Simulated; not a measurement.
**Te3Pt2: F on a Te site**

What does F on a Te site do to the electrons of Te3Pt2 (C2/m host)? The defect is relaxed in a supercell and its densities are compared with the perfect crystal's.

Program: an electronic-structure code. Level of theory: DFT PBE, scalar-relativistic, plane waves, PAW. These are calculated values, not measurements.

## (1) Starting point

Symmetry: C2/m, No. 12, monoclinic system. Conventional cell: a = 6.958 Å, b = 4.018 Å, c = 17.915 Å, α = 90.00°, β = 97.50°, γ = 90.00°. Te (site symmetry m) is surrounded by 3 Pt at 2.70 to 2.71 Å. Around Te (site symmetry m) lie 3 Pt at 2.62 Å. Te (site symmetry m) has 3 Pt at 2.69 Å in its first shell of neighbours. Around Pt (site symmetry m) lie 6 Te at 2.69 to 2.71 Å. Pt (site symmetry m) has 3 Te at 2.62 Å and 3 Pt at 2.75 Å in its first shell of neighbours.

Cell or atoms stand a little off a more symmetric structure (R-3m at a tolerance of 0.3 Å), so results at this geometry aren't those of that ideal crystal.

Structure file:

```cif
data_structure
_symmetry_space_group_name_H-M 'P 1'
_symmetry_Int_Tables_number 1
_cell_length_a 8.0345
_cell_length_b 8.0345
_cell_length_c 17.9152
_cell_angle_alpha 96.487
_cell_angle_beta 96.487
_cell_angle_gamma 60.005
_cell_volume 993.03
loop_
_atom_site_label
_atom_site_type_symbol
_atom_site_fract_x
_atom_site_fract_y
_atom_site_fract_z
_atom_site_occupancy
Te1 Te 0.12184 0.12184 0.73273 1
Te2 Te 0.12184 0.62184 0.73273 1
Te3 Te 0.62184 0.12184 0.73273 1
Te4 Te 0.62184 0.62184 0.73273 1
Te5 Te 0.48128 0.48128 0.89012 1
Te6 Te 0.48128 0.98128 0.89012 1
Te7 Te 0.98128 0.48128 0.89012 1
Te8 Te 0.98128 0.98128 0.89012 1
Te9 Te 0.42883 0.42883 0.57760 1
Te10 Te 0.42883 0.92883 0.57760 1
Te11 Te 0.92883 0.42883 0.57760 1
Te12 Te 0.92883 0.92883 0.57760 1
Te13 Te 0.37816 0.37816 0.26727 1
Te14 Te 0.37816 0.87816 0.26727 1
Te15 Te 0.87816 0.37816 0.26727 1
Te16 Te 0.87816 0.87816 0.26727 1
Te17 Te 0.01872 0.01872 0.10988 1
Te18 Te 0.01872 0.51872 0.10988 1
Te19 Te 0.51872 0.01872 0.10988 1
Te20 Te 0.51872 0.51872 0.10988 1
Te21 Te 0.07117 0.07117 0.42240 1
Te22 Te 0.07117 0.57117 0.42240 1
Te23 Te 0.57117 0.07117 0.42240 1
Te24 Te 0.57117 0.57117 0.42240 1
Pt1 Pt 0.27517 0.27517 0.65428 1
Pt2 Pt 0.27517 0.77517 0.65428 1
Pt3 Pt 0.77517 0.27517 0.65428 1
Pt4 Pt 0.77517 0.77517 0.65428 1
Pt5 Pt 0.22483 0.22483 0.34572 1
Pt6 Pt 0.22483 0.72483 0.34572 1
Pt7 Pt 0.72483 0.22483 0.34572 1
Pt8 Pt 0.72483 0.72483 0.34572 1
Pt9 Pt 0.17385 0.17385 0.04173 1
Pt10 Pt 0.17385 0.67385 0.04173 1
Pt11 Pt 0.67385 0.17385 0.04173 1
Pt12 Pt 0.67385 0.67385 0.04173 1
Pt13 Pt 0.32615 0.32615 0.95827 1
Pt14 Pt 0.32615 0.82615 0.95827 1
Pt15 Pt 0.82615 0.32615 0.95827 1
Pt16 Pt 0.82615 0.82615 0.95827 1
```

The runs take a perfect supercell of 40 atoms; the defect goes to fractional position (0.122, 0.122, 0.733).

## (2) The perfect supercell

File input.yaml:

```yaml
crystal:
  lattice:
    - [6.957918, -4.017536, 0.0]
    - [6.957918, 4.017536, 0.0]
    - [-2.337081, 0.0, 17.762142]
  atoms:
    - { symbol: Te, position: [0.12184, 0.12184, 0.732728] }
    - { symbol: Te, position: [0.12184, 0.62184, 0.732728] }
    - { symbol: Te, position: [0.62184, 0.12184, 0.732728] }
    - { symbol: Te, position: [0.62184, 0.62184, 0.732728] }
    - { symbol: Te, position: [0.481278, 0.481278, 0.890117] }
    - { symbol: Te, position: [0.481278, 0.981278, 0.890117] }
    - { symbol: Te, position: [0.981278, 0.481278, 0.890117] }
    - { symbol: Te, position: [0.981278, 0.981278, 0.890117] }
    - { symbol: Te, position: [0.428833, 0.428833, 0.577602] }
    - { symbol: Te, position: [0.428833, 0.928833, 0.577602] }
    - { symbol: Te, position: [0.928833, 0.428833, 0.577602] }
    - { symbol: Te, position: [0.928833, 0.928833, 0.577602] }
    - { symbol: Te, position: [0.37816, 0.37816, 0.267272] }
    - { symbol: Te, position: [0.37816, 0.87816, 0.267272] }
    - { symbol: Te, position: [0.87816, 0.37816, 0.267272] }
    - { symbol: Te, position: [0.87816, 0.87816, 0.267272] }
    - { symbol: Te, position: [0.018722, 0.018722, 0.109883] }
    - { symbol: Te, position: [0.018722, 0.518722, 0.109883] }
    - { symbol: Te, position: [0.518722, 0.018722, 0.109883] }
    - { symbol: Te, position: [0.518722, 0.518722, 0.109883] }
    - { symbol: Te, position: [0.071167, 0.071167, 0.422398] }
    - { symbol: Te, position: [0.071167, 0.571167, 0.422398] }
    - { symbol: Te, position: [0.571167, 0.071167, 0.422398] }
    - { symbol: Te, position: [0.571167, 0.571167, 0.422398] }
    - { symbol: Pt, position: [0.275172, 0.275172, 0.654279] }
    - { symbol: Pt, position: [0.275172, 0.775172, 0.654279] }
    - { symbol: Pt, position: [0.775172, 0.275172, 0.654279] }
    - { symbol: Pt, position: [0.775172, 0.775172, 0.654279] }
    - { symbol: Pt, position: [0.224828, 0.224828, 0.345721] }
    - { symbol: Pt, position: [0.224828, 0.724828, 0.345721] }
    - { symbol: Pt, position: [0.724828, 0.224828, 0.345721] }
    - { symbol: Pt, position: [0.724828, 0.724828, 0.345721] }
    - { symbol: Pt, position: [0.173852, 0.173852, 0.041732] }
    - { symbol: Pt, position: [0.173852, 0.673852, 0.041732] }
    - { symbol: Pt, position: [0.673852, 0.173852, 0.041732] }
    - { symbol: Pt, position: [0.673852, 0.673852, 0.041732] }
    - { symbol: Pt, position: [0.326148, 0.326148, 0.958268] }
    - { symbol: Pt, position: [0.326148, 0.826148, 0.958268] }
    - { symbol: Pt, position: [0.826148, 0.326148, 0.958268] }
    - { symbol: Pt, position: [0.826148, 0.826148, 0.958268] }
basis:
  ecutwfc: 420
  fft_grid_basis: typed
kpoints:
  mp_grid: { grid: [2, 2, 1] }
hamiltonian:
  xc: pbe
  pseudopotentials: { kind: paw }
scf:
  occupations: { method: gaussian, width: 0.05 }
output:
  forces: true
  stress: false
  eigenvalues: true
  bader: false
  write_density: true
  volumetric_format: npy
```

Command:

```console
$ dft run input.yaml --threads 8 --pin off --max-ram 16384MiB --backend cpu --events-out ev --progress --plain --runs-dir out
```

What it wrote, shortened:

```text
Warning: RAYON_NUM_THREADS=8 ignored (pool sized by the plan → 8); use --threads N
[...]
Pseudopotentials: kind: paw
Pseudopotential: Te, paw, valence charge 16, recommended cutoff 420 eV (normal), Te.paw
Pseudopotential: Pt, paw, valence charge 18, recommended cutoff 420 eV (normal), Pt.paw
Functional definition: PBE
[...]
Crystal: 40 atoms, lattice volume = 993.035 Å³
Basis set: ecut = 420 eV, 19463 PW (Γ), exchange–correlation on 108×108×240 points (8 copies of the dense FFT grid, shifted against one another)
Bands: 404, of which v1, the nominal top of the filled ones, is band 336 counted from 1 (335 counted from 0)
Symmetry: 16 space group operations
[...]
SCF converged after 10 iterations
Free energy (F): -367901.938116 eV
[...]
E sigma→0 (E₀):  -367901.916046 eV
Entropy (-TS):   -0.044140 eV (-1.103 meV/atom)
Fermi energy:    13.091723 eV
[...]
--- Forces (eV/Å), atoms counted from 1 ---
  atom   1  Te    -0.04556078     0.00000000     0.11271438
  atom   2  Te    -0.04556078    -0.00000000     0.11271438
  atom   3  Te    -0.04556078    -0.00000000     0.11271438
  atom   4  Te    -0.04556078    -0.00000000     0.11271438
  atom   5  Te     0.02786925    -0.00000000    -0.43379208
  atom   6  Te     0.02786925    -0.00000000    -0.43379208
  atom   7  Te     0.02786925     0.00000000    -0.43379208
  atom   8  Te     0.02786925     0.00000000    -0.43379208
[...]
--- Band table (eV) ---
[...]
```

It took 15 s on 8 threads of Arm Neoverse V2, shared host; peak memory 4.9 GiB.

## (3) Relaxing the defect cell

Atoms within 3.2 Å of the site are nudged at random by about 0.03 Å, and the nearest get small starting moments, so that symmetry and spin can break.

input.yaml, as its differences from that of step 2:

```diff
@@ -6,3 +6,3 @@
   atoms:
-    - { symbol: Te, position: [0.12184, 0.12184, 0.732728] }
+    - { symbol: F, position: [0.1177363108, 0.1253829584, 0.7354197593], spin: 0.5 }
     - { symbol: Te, position: [0.12184, 0.62184, 0.732728] }
@@ -30,5 +30,5 @@
     - { symbol: Te, position: [0.571167, 0.571167, 0.422398] }
-    - { symbol: Pt, position: [0.275172, 0.275172, 0.654279] }
-    - { symbol: Pt, position: [0.275172, 0.775172, 0.654279] }
-    - { symbol: Pt, position: [0.775172, 0.275172, 0.654279] }
+    - { symbol: Pt, position: [0.2732510595, 0.2760267304, 0.6533887014], spin: 0.5 }
+    - { symbol: Pt, position: [0.2797092182, 0.7746259137, 0.6532869696], spin: 0.5 }
+    - { symbol: Pt, position: [0.777565967, 0.2800321826, 0.6552474911], spin: 0.5 }
     - { symbol: Pt, position: [0.775172, 0.775172, 0.654279] }
@@ -46,2 +46,4 @@
     - { symbol: Pt, position: [0.826148, 0.826148, 0.958268] }
+magnetization:
+  spin_polarized: true
 basis:
@@ -59,5 +61,10 @@
   stress: false
-  eigenvalues: true
+  eigenvalues: false
   bader: false
-  write_density: true
+  write_density: false
   volumetric_format: npy
+  populations: true
+relax:
+  adjacent_minimum: "off"
+  max_steps: 30
+  f_tol: 0.05
```

Command:

```console
$ dft run input.yaml --threads 8 --pin off --max-ram 16384MiB --backend cpu --events-out ev --progress --plain --runs-dir out
```

What it wrote, shortened:

```text
settings of this run that can trade accuracy for cost: output.eigenvalues: false. Do not mix this run's numbers with those of runs without the same settings; the input reference describes each key
Warning: RAYON_NUM_THREADS=8 ignored (pool sized by the plan → 8); use --threads N
[...]
Pseudopotentials: kind: paw
Pseudopotential: F, paw, valence charge 7, recommended cutoff 420 eV (normal), F.paw
Pseudopotential: Te, paw, valence charge 16, recommended cutoff 420 eV (normal), Te.paw
Pseudopotential: Pt, paw, valence charge 18, recommended cutoff 420 eV (normal), Pt.paw
[...]
WARN: the starting moments were not kept: the SCF closed with an absolute magnetisation of 5.8e-3 μB, where they sum to 2 μB in size (4 sites). That is at most 0.1 of that sum. Measured as dr2_m measures the in/out step, that magnetisation stands 3.8e-7 eV from none, at or under the [...]
    27     Pt     17.7671    -0.0000
    28     Pt     17.7688     0.0000
    29     Pt     17.7707     0.0000
    30     Pt     17.7688    -0.0000
    31     Pt     17.7720    -0.0000
    32     Pt     17.8864     0.0000
    33     Pt     17.8924     0.0000
    34     Pt     17.8965     0.0000
    35     Pt     17.8989     0.0000
    36     Pt     17.8852     0.0000
    37     Pt     17.8876     0.0000
    38     Pt     17.8862     0.0000
    39     Pt     17.8716     0.0000
  spilling = 0.005338 (of n_electrons = 663.000000)
settings of this run that can trade accuracy for cost: output.eigenvalues: false. Do not mix this run's numbers with those of runs without the same settings; the input reference describes each key
```

Wall time 14 min (8 threads of Arm Neoverse V2, shared host); peak memory 10 GiB.

```tsv
step	energy from step 1 (eV)	largest force component (eV/Å)
1	0.000	0.693
2	-0.222	0.501
3	-0.390	0.212
4	-0.414	0.109
5	-0.418	0.087
6	-0.422	0.066
7	-0.426	0.047
8	-0.426	0.047
9	-0.430	0.107
10	-0.417	0.180
11	-0.435	0.070
12	-0.445	0.040
13	-0.448	0.040
14	-0.449	0.034
```

[end of part 1 of 4]
